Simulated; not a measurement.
# CHBe (doublet): one geometry, many settings at distance C1–H3 = 1.351 Å

What do other methods and options give for CHBe (doublet) at this geometry, and how long do they take?

Computed with an electronic-structure code, Gaussian basis. Level: the settings change from run to run.

33 further runs of the same task are left out: 14 for a known fault of the program, 15 that didn't finish, 4 set aside as unsound or not needed. Runs told in other sessions of the task aren't counted.

## Step 1: The system

The geometry derives from a PBE0/def2-TZVP stationary point (not a proven minimum). One bond is set to the value named and the two fragments are kept rigid.

3 atoms, charge 0, spin multiplicity 2.

Atoms are counted from 1 here; the program's logs count them from 0.

Bond lengths: C1–Be2 1.624 Å, C1–H3 1.351 Å. Angles: Be2–C1–H3 180.0°.

As a file:

```xyz
3

C     0.0000    0.0000    0.0911
Be    0.0000    0.0000   -1.5331
H     0.0000    0.0000    1.4421
```

## Step 2: MRCISD+Q(relaxed)(5,4)/6-31G

The input, in.yaml:

```yaml
crystal:
  periodic: [false, false, false]
  atoms:
    - {symbol: C, position_ang: [0.000000, 0.000000, 0.091067]}
    - {symbol: Be, position_ang: [0.000000, 0.000000, -1.533133]}
    - {symbol: H, position_ang: [0.000000, 0.000000, 1.442067]}
basis:
  gaussian: {orbitals: 6-31G}
magnetization: {spin_polarized: false, initial_magnetization: 1}
hamiltonian: {pseudopotentials: {relativity: none}}
correlation: {method: fic_mrcisd_q_relaxed, electrons: outside_noble_gas, active_space: {window: {electrons: 5, orbitals: 4}}}
```

Started as:

```bash
$ dft run in.yaml --threads 1 --pin off --events-out ev --progress --plain --max-ram 2393MiB
```

Standard output:

```text
Functional definition: HF
  name "HF"
  cite "Fock, Z. Phys. 61, 126 (1930) doi:10.1007/BF01340294"
  parent pbe
  exchange = exact_x
  correlation = 0
284 factors; integrals over basis functions are off by at most 2.7e-4 eV
mean field evaluation 1: about -1434.7480 eV, gradient 2.0e1 eV
mean field evaluation 2: about -1434.7482 eV, gradient 2.0e1 eV
mean field evaluation 4: about -1436.9488 eV, gradient 1.2e1 eV
mean field evaluation 8: about -1437.7318 eV, gradient 2.6e-1 eV
mean field evaluation 16: about -1436.9584 eV, gradient 5.6e-1 eV
mean field evaluation 32: about -1434.7452 eV, gradient 4.4e-1 eV
mean field evaluation 64: about -1436.9829 eV, gradient 1.7e-1 eV
mean field evaluation 96: about -1436.9640 eV, gradient 2.9e-6 eV
mean field -1437.73239175 eV, -52.8356908668 hartree, gradient 4.3e-6 eV, S^2 0.750000; 8 other end points of the search recorded, 0 dependent functions left out
reference -1437.73239175 eV, -52.8356908668 hartree; 6, 5 occupied and 14, 15 virtual orbitals, 284 factors
state -1439.46982568 eV, -52.8995403859 hartree
contracted CI cycle   1: correlation 0.00000000 eV, 0.0000000000 hartree, residual 1.05e1 eV
contracted CI cycle   2: correlation -2.15697492 eV, -0.0792673663 hartree, residual 1.98e0 eV
contracted CI cycle   3: correlation -2.27194404 eV, -0.0834924036 hartree, residual 6.48e-1 eV
contracted CI cycle   4: correlation -2.28220038 eV, -0.0838693172 hartree, residual 2.49e-1 eV
contracted CI cycle   5: correlation -2.28383522 eV, -0.0839293962 hartree, residual 7.84e-2 eV
contracted CI cycle   6: correlation -2.28399742 eV, -0.0839353571 hartree, residual 2.44e-2 eV
contracted CI cycle   7: correlation -2.28401388 eV, -0.0839359621 hartree, residual 8.03e-3 eV
contracted CI cycle   8: correlation -2.28401577 eV, -0.0839360313 hartree, residual 2.90e-3 eV
contracted CI cycle   9: correlation -2.28401600 eV, -0.0839360398 hartree, residual 9.22e-4 eV
state -1439.46982568 eV, -52.8995403859 hartree; corrected -1441.90221396 eV, -52.9889290067 hartree
state -1438.40352200 eV, -52.8603544486 hartree
contracted CI cycle   1: correlation 0.00000000 eV, 0.0000000000 hartree, residual 9.61e0 eV
contracted CI cycle   2: correlation -1.81472305 eV, -0.0666898419 hartree, residual 2.53e0 eV
contracted CI cycle   3: correlation -1.98396751 eV, -0.0729094612 hartree, residual 1.14e0 eV
contracted CI cycle   4: correlation -2.01665736 eV, -0.0741107911 hartree, residual 5.09e-1 eV
contracted CI cycle   5: correlation -2.02560445 eV, -0.0744395905 hartree, residual 2.94e-1 eV
contracted CI cycle   6: correlation -2.03205409 eV, -0.0746766103 hartree, residual 3.41e-1 eV
contracted CI cycle   7: correlation -2.03782141 eV, -0.0748885554 hartree, residual 3.16e-1 eV
contracted CI cycle   8: correlation -2.04091609 eV, -0.0750022828 hartree, residual 1.77e-1 eV
contracted CI cycle   9: correlation -2.04178294 eV, -0.0750341390 hartree, residual 8.41e-2 eV
contracted CI cycle  10: correlation -2.04198780 eV, -0.0750416674 hartree, residual 4.25e-2 eV
contracted CI cycle  11: correlation -2.04203168 eV, -0.0750432800 hartree, residual 2.09e-2 eV
contracted CI cycle  12: correlation -2.04204435 eV, -0.0750437457 hartree, residual 1.00e-2 eV
contracted CI cycle  13: correlation -2.04204705 eV, -0.0750438449 hartree, residual 5.28e-3 eV
contracted CI cycle  14: correlation -2.04204780 eV, -0.0750438726 hartree, residual 2.61e-3 eV
contracted CI cycle  15: correlation -2.04204798 eV, -0.0750438792 hartree, residual 1.11e-3 eV
state -1438.40352200 eV, -52.8603544486 hartree; corrected -1440.64376893 eV, -52.9426820047 hartree
state -1439.46982568 eV, -52.8995403859 hartree; corrected -1441.90221396 eV, -52.9889290067 hartree
the orbitals are reached from a further start. From the first start the search ends at -1438.40352026 eV, -52.8603543845 hartree
WARN: 1 active orbitals are nearly empty or full. The corrections depend on them more than the energy does, and are more stable in an active space without them
Total energy: -1441.90221396 eV, -52.9889290067 hartree
```

Run time: 1 s. Hardware: 1 thread of AMD EPYC 7B13, shared host.

From the report: 6 determinants; active occupations 2.00, 1.00, 1.00, 1.00. 

## Step 3: CASCI(1,9)/6-31G

The input, in.yaml:

```yaml
crystal:
  periodic: [false, false, false]
  atoms:
    - {symbol: C, position_ang: [0.000000, 0.000000, 0.091067]}
    - {symbol: Be, position_ang: [0.000000, 0.000000, -1.533133]}
    - {symbol: H, position_ang: [0.000000, 0.000000, 1.442067]}
basis:
  gaussian: {orbitals: 6-31G}
magnetization: {spin_polarized: false, initial_magnetization: 1}
correlation: {active_space: {window: {electrons: 1, orbitals: 9}, fixed_orbitals: true}}
scf: {lower_state_search: off}
output: {forces: true}
```

The command is unchanged.

Standard output:

```text
Functional definition: HF
  name "HF"
  cite "Fock, Z. Phys. 61, 126 (1930) doi:10.1007/BF01340294"
  parent pbe
  exchange = exact_x
  correlation = 0
these checks for a lower state are left out or cut short: starts, cluster_reference, orbital_swaps, neighbouring_geometries, increment
284 factors; integrals over basis functions are off by at most 2.7e-4 eV
mean field evaluation 1: about -1434.7480 eV, gradient 2.0e1 eV
mean field evaluation 2: about -1434.7482 eV, gradient 2.0e1 eV
mean field evaluation 4: about -1436.9488 eV, gradient 1.2e1 eV
mean field evaluation 8: about -1437.7318 eV, gradient 2.6e-1 eV
mean field -1437.73239175 eV, -52.8356908668 hartree, gradient 4.3e-6 eV, S^2 0.750000; 0 other end points of the search recorded, 0 dependent functions left out
reference -1437.73239175 eV, -52.8356908668 hartree; 6, 5 occupied and 14, 15 virtual orbitals, 284 factors
state -1437.73239175 eV, -52.8356908668 hartree
the calculation of the forces begins
Total energy: -1437.73239175 eV, -52.8356908668 hartree
Atom 0 at     0.000000     0.000000     0.091067 Å, force     0.000000     0.000000     5.581707 eV/Å
Atom 1 at     0.000000     0.000000    -1.533133 Å, force     0.000000     0.000000    -0.232355 eV/Å
Atom 2 at     0.000000     0.000000     1.442067 Å, force    -0.000000    -0.000000    -5.349352 eV/Å
Dipole moment:     0.000000    -0.000000     0.195791 e Å
Checks for a lower state left out: starts, cluster_reference, orbital_swaps, neighbouring_geometries, increment
```

Wall time 0.18 s (1 thread of AMD EPYC 7B13, shared host).

From the report: 4 determinants; active occupations 1.00, 0.00, 0.00, 0.00, 0.00, 0.00, 0.00, 0.00, 0.00. With so small a space the active step adds no correlation: the energy is the mean field's.

## Step 4: CCSD/6-31G*

The input, in.yaml:

```yaml
crystal:
  periodic: [false, false, false]
  atoms:
    - {symbol: C, position_ang: [0.000000, 0.000000, 0.091067]}
    - {symbol: Be, position_ang: [0.000000, 0.000000, -1.533133]}
    - {symbol: H, position_ang: [0.000000, 0.000000, 1.442067]}
basis:
  gaussian: {orbitals: "6-31G*"}
magnetization: {spin_polarized: true, initial_magnetization: 1}
hamiltonian: {xc: {name: B3LYP}}
correlation: {method: ccsd, electrons: valence}
output: {forces: true}
```

Same command.

Standard output:

```text
Functional definition: B3LYP
  name "B3LYP"
  cite "Stephens, Devlin, Chabalowski & Frisch, J. Phys. Chem. 98, 11623 (1994) doi:10.1021/j100096a001"
  cite "Becke, Phys. Rev. A 38, 3098 (1988) doi:10.1103/PhysRevA.38.3098"
  cite "Lee, Yang & Parr, Phys. Rev. B 37, 785 (1988) doi:10.1103/PhysRevB.37.785"
  cite "Vosko, Wilk & Nusair, Can. J. Phys. 58, 1200 (1980) doi:10.1139/p80-159"
  parameter a0 = 0.2
  parameter ax = 0.72
  parameter ac = 0.81
  exchange = (1 - a0 - ax)*slater_x + ax*b88_x + a0*exact_x
  correlation = (1 - ac)*vwn_rpa_c + ac*lyp_c
315 factors; integrals over basis functions are off by at most 1.1e-3 eV
mean field evaluation 1: about -1440.3106 eV, gradient 3.2e1 eV
mean field evaluation 2: about -1440.3103 eV, gradient 3.2e1 eV
mean field evaluation 4: about -1446.0465 eV, gradient 1.1e1 eV
mean field evaluation 8: about -1447.4188 eV, gradient 1.2e-1 eV
mean field evaluation 16: about -1447.4196 eV, gradient 9.0e-4 eV
mean field evaluation 32: about -1447.4196 eV, gradient 2.9e-3 eV
mean field evaluation 64: about -1431.6925 eV, gradient 1.7e1 eV
mean field evaluation 96: about -1448.2545 eV, gradient 3.6e0 eV
mean field -1448.67036253 eV, -53.2376538790 hartree, gradient 3.0e-6 eV, S^2 1.760217; 8 other end points of the search recorded, 0 dependent functions left out
1 core orbitals not correlated: weight in the atoms' cores, before any rotation towards them, 1.000 or more for the frozen orbitals, at most 0.000 for the correlated occupied ones
reference -1439.77875210 eV, -52.9108932226 hartree; 5, 4 occupied and 26, 27 virtual orbitals, 315 factors
second order -3.02267461 eV of doubles, -0.18189358 eV of singles
cycle   1  -3.54044916 eV  change   -3.4e-1 eV  update   4.7e-2
cycle   2  -3.68407525 eV  change   -1.4e-1 eV  update   2.0e-2
cycle   3  -3.70526158 eV  change   -2.1e-2 eV  update   9.5e-3
cycle   4  -3.71097687 eV  change   -5.7e-3 eV  update   5.9e-3
cycle   5  -3.71349213 eV  change   -2.5e-3 eV  update   4.3e-3
cycle   6  -3.71591635 eV  change   -2.4e-3 eV  update   3.5e-3
cycle   7  -3.71976943 eV  change   -3.9e-3 eV  update   2.9e-3
cycle   8  -3.72234140 eV  change   -2.6e-3 eV  update   1.7e-3
cycle   9  -3.72299546 eV  change   -6.5e-4 eV  update   7.4e-4
cycle  10  -3.72319295 eV  change   -2.0e-4 eV  update   3.0e-4
cycle  11  -3.72317371 eV  change    1.9e-5 eV  update   1.1e-4
cycle  12  -3.72315146 eV  change    2.2e-5 eV  update   4.9e-5
cycle  13  -3.72313760 eV  change    1.4e-5 eV  update   1.9e-5
cycle  14  -3.72313604 eV  change    1.6e-6 eV  update   6.3e-6
cycle  15  -3.72313672 eV  change   -6.8e-7 eV  update   2.3e-6
cycle  16  -3.72313716 eV  change   -4.4e-7 eV  update   9.1e-7
cycle  17  -3.72313703 eV  change    1.3e-7 eV  update   4.4e-7
WARN: the results are in doubt because among natural orbitals the method converges to other amplitudes
the calculation of the forces begins
Total energy: -1443.50188913 eV, -53.0477159848 hartree
Atom 0 at     0.000000     0.000000     0.091067 Å, force    -0.000000    -0.000000     4.526591 eV/Å
Atom 1 at     0.000000     0.000000    -1.533133 Å, force     0.000000     0.000000     0.007974 eV/Å
Atom 2 at     0.000000     0.000000     1.442067 Å, force    -0.000000     0.000000    -4.534565 eV/Å
Dipole moment:    -0.000000     0.000000     0.143514 e Å
In doubt: among natural orbitals the method converges to other amplitudes
```

Wall time 3.8 s (1 thread of AMD EPYC 7B13, shared host).

From the report: ⟨S²⟩ of the determinant 1.760 (pure doublet: 0.75); correlation -3.7231 eV; T1 0.015; largest double amplitude 0.09. The determinant of CCSD (⟨S²⟩ 1.76) is far from a pure spin state, so its energy mixes those of several spin states; that is harmless only where they are near-degenerate. The orbitals are Kohn-Sham ones, so correlation energy and T1 don't compare with those on Hartree-Fock orbitals. The program marks this result as in doubt; its last lines say why.

## Step 5: HF (UHF)/6-31G

The input, in.yaml:

```yaml
crystal:
  periodic: [false, false, false]
  atoms:
    - {symbol: C, position_ang: [0.000000, 0.000000, 0.091067]}
    - {symbol: Be, position_ang: [0.000000, 0.000000, -1.533133]}
    - {symbol: H, position_ang: [0.000000, 0.000000, 1.442067]}
basis:
  gaussian: {orbitals: 6-31G}
magnetization: {spin_polarized: true, initial_magnetization: 1}
hamiltonian: {xc: hf}
output: {forces: true, orbitals: {seedname: orbitals}}
```

Same command.

Standard output:

```text
Functional definition: HF
  name "HF"
  cite "Fock, Z. Phys. 61, 126 (1930) doi:10.1007/BF01340294"
  parent pbe
  exchange = exact_x
  correlation = 0
284 factors; integrals over basis functions are off by at most 2.7e-4 eV
mean field evaluation 1: about -1434.6829 eV, gradient 1.5e1 eV
mean field evaluation 2: about -1434.6830 eV, gradient 1.5e1 eV
mean field evaluation 4: about -1436.8611 eV, gradient 2.1e0 eV
mean field evaluation 8: about -1437.0284 eV, gradient 7.6e-1 eV
mean field evaluation 16: about -1439.6177 eV, gradient 3.0e0 eV
mean field evaluation 32: about -1437.6587 eV, gradient 1.4e0 eV
mean field evaluation 64: about -1437.7453 eV, gradient 5.7e-1 eV
mean field evaluation 96: about -1436.1678 eV, gradient 5.4e0 eV
mean field -1439.78733126 eV, -52.9112085011 hartree, gradient 4.4e-5 eV, S^2 1.804429; 7 other end points of the search recorded, 0 dependent functions left out
the calculation of the forces begins
reference -1439.78733126 eV, -52.9112085011 hartree; 6, 5 occupied and 14, 15 virtual orbitals, 284 factors
Total energy: -1439.78733126 eV, -52.9112085011 hartree
Atom 0 at     0.000000     0.000000     0.091067 Å, force     0.000000     0.000000     5.362831 eV/Å
Atom 1 at     0.000000     0.000000    -1.533133 Å, force    -0.000000    -0.000000    -0.475153 eV/Å
Atom 2 at     0.000000     0.000000     1.442067 Å, force     0.000000    -0.000000    -4.887678 eV/Å
Dipole moment:     0.000000    -0.000000     0.051473 e Å
```

It took 0.33 s on 1 thread of AMD EPYC 7B13, shared host.

From the report: ⟨S²⟩ of the determinant 1.804 (pure doublet: 0.75). The determinant of HF (⟨S²⟩ 1.80) is far from a pure spin state, so its energy mixes those of several spin states; that is harmless only where they are near-degenerate.

## Step 6: BCCD(T) on UHF/def2-mTZVP

in.yaml: that of step 5 with these lines changed.

```diff
@@ -7,5 +7,6 @@
 basis:
-  gaussian: {orbitals: 6-31G}
+  gaussian: {orbitals: def2-mTZVP, fitting: {mean_field: def2-universal-jkfit}}
 magnetization: {spin_polarized: true, initial_magnetization: 1}
-hamiltonian: {xc: hf}
-output: {forces: true, orbitals: {seedname: orbitals}}
+correlation: {method: bccd_t, electrons: outside_noble_gas}
+scf: {lower_state_search: off}
+output: {forces: true}
```

The command is unchanged.

Standard output:

```text
Functional definition: HF
  name "HF"
  cite "Fock, Z. Phys. 61, 126 (1930) doi:10.1007/BF01340294"
  parent pbe
  exchange = exact_x
  correlation = 0
these checks for a lower state are left out or cut short: starts, cluster_reference, orbital_swaps, neighbouring_geometries, increment
144 factors; integrals over basis functions are off by at most 6.8e-1 eV
mean field evaluation 1: about -1435.0490 eV, gradient 1.7e1 eV
mean field evaluation 2: about -1436.4360 eV, gradient 1.2e1 eV
mean field evaluation 4: about -1437.6376 eV, gradient 1.2e0 eV
mean field evaluation 8: about -1437.5981 eV, gradient 4.8e-1 eV
mean field evaluation 16: about -1439.2066 eV, gradient 2.5e0 eV
mean field -1440.32448681 eV, -52.9309486034 hartree, gradient 8.6e-6 eV, S^2 1.798866; 1 other end points of the search recorded, 0 dependent functions left out
2 core orbitals not correlated: weight in the atoms' cores, before any rotation towards them, 1.000 or more for the frozen orbitals, at most 0.000 for the correlated occupied ones
reference -1440.32448681 eV, -52.9309486034 hartree; 4, 3 occupied and 27, 28 virtual orbitals, 144 factors
second order -2.63714678 eV of doubles, -0.00000000 eV of singles
cycle   1  -3.03751438 eV  change   -4.0e-1 eV  update   5.4e-2
cycle   2  -3.22592766 eV  change   -1.9e-1 eV  update   2.9e-2
cycle   3  -3.25986366 eV  change   -3.4e-2 eV  update   1.4e-2
cycle   4  -3.26427894 eV  change   -4.4e-3 eV  update   7.8e-3
cycle   5  -3.26623853 eV  change   -2.0e-3 eV  update   4.9e-3
cycle   6  -3.26957472 eV  change   -3.3e-3 eV  update   4.1e-3
cycle   7  -3.27388897 eV  change   -4.3e-3 eV  update   3.3e-3
cycle   8  -3.27864302 eV  change   -4.8e-3 eV  update   2.2e-3
cycle   9  -3.27969385 eV  change   -1.1e-3 eV  update   1.0e-3
cycle  10  -3.27987553 eV  change   -1.8e-4 eV  update   3.6e-4
cycle  11  -3.27984360 eV  change    3.2e-5 eV  update   1.5e-4
cycle  12  -3.27985539 eV  change   -1.2e-5 eV  update   6.1e-5
cycle  13  -3.27985171 eV  change    3.7e-6 eV  update   2.5e-5
cycle  14  -3.27985533 eV  change   -3.6e-6 eV  update   9.4e-6
cycle  15  -3.27985695 eV  change   -1.6e-6 eV  update   4.5e-6
cycle  16  -3.27985805 eV  change   -1.1e-6 eV  update   1.8e-6
cycle  17  -3.27985811 eV  change   -6.1e-8 eV  update   6.3e-7
perturbative correction -0.12474166 eV, -0.0045841714 hartree
the calculation of the forces begins
Total energy: -1443.72908658 eV, -53.0560653370 hartree
Atom 0 at     0.000000     0.000000     0.091067 Å, force     0.000000     0.000000     4.868992 eV/Å
Atom 1 at     0.000000     0.000000    -1.533133 Å, force    -0.000000    -0.000000    -0.488205 eV/Å
Atom 2 at     0.000000     0.000000     1.442067 Å, force     0.000000     0.000000    -4.380786 eV/Å
Dipole moment:     0.000000     0.000000     0.126596 e Å
Checks for a lower state left out: starts, cluster_reference, orbital_swaps, neighbouring_geometries, increment
```

Run time: 1.2 s. Hardware: 1 thread of AMD EPYC 7B13, shared host.

From the report: ⟨S²⟩ of the determinant 1.799 (pure doublet: 0.75); correlation -3.4046 eV; largest double amplitude 0.08. The determinant of BCCD(T) (⟨S²⟩ 1.80) is far from a pure spin state, so its energy mixes those of several spin states; that is harmless only where they are near-degenerate.

## Step 7: MP2 on UHF/6-31G

The input, in.yaml:

```yaml
crystal:
  periodic: [false, false, false]
  atoms:
    - {symbol: C, position_ang: [0.000000, 0.000000, 0.091067]}
    - {symbol: Be, position_ang: [0.000000, 0.000000, -1.533133]}
    - {symbol: H, position_ang: [0.000000, 0.000000, 1.442067]}
basis:
  gaussian: {orbitals: 6-31G, fitting: {mean_field: def2-universal-jkfit}}
magnetization: {spin_polarized: true, initial_magnetization: 1}
correlation: {method: mp2, electrons: valence}
```

The command is unchanged.

Standard output:

```text
Functional definition: HF
  name "HF"
  cite "Fock, Z. Phys. 61, 126 (1930) doi:10.1007/BF01340294"
  parent pbe
  exchange = exact_x
  correlation = 0
144 factors; integrals over basis functions are off by at most 8.6e-2 eV
mean field evaluation 1: about -1434.6848 eV, gradient 1.5e1 eV
mean field evaluation 2: about -1435.9618 eV, gradient 1.1e1 eV
mean field evaluation 4: about -1437.0285 eV, gradient 1.3e0 eV
mean field evaluation 8: about -1436.9479 eV, gradient 4.9e-1 eV
mean field evaluation 16: about -1438.6608 eV, gradient 2.5e0 eV
mean field evaluation 32: about -1439.0222 eV, gradient 1.0e-1 eV
mean field evaluation 64: about -1434.7407 eV, gradient 1.4e0 eV
mean field evaluation 96: about -1436.9444 eV, gradient 6.4e-2 eV
mean field evaluation 128: about -1439.7803 eV, gradient 7.2e-1 eV
mean field -1439.78690603 eV, -52.9111928741 hartree, gradient 2.7e-6 eV, S^2 1.804437; 8 other end points of the search recorded, 0 dependent functions left out
1 core orbitals not correlated: weight in the atoms' cores, before any rotation towards them, 1.000 or more for the frozen orbitals, at most 0.000 for the correlated occupied ones
reference -1439.78690603 eV, -52.9111928741 hartree; 5, 4 occupied and 14, 15 virtual orbitals, 144 factors
second order -1.64955530 eV of doubles, -0.00000000 eV of singles
Total energy: -1441.43646133 eV, -52.9718129131 hartree
```

Wall time 0.42 s (1 thread of AMD EPYC 7B13, shared host).

From the report: ⟨S²⟩ of the determinant 1.804 (pure doublet: 0.75). The determinant of MP2 (⟨S²⟩ 1.80) is far from a pure spin state, so its energy mixes those of several spin states; that is harmless only where they are near-degenerate.

(Continued in part 2 of 2.)
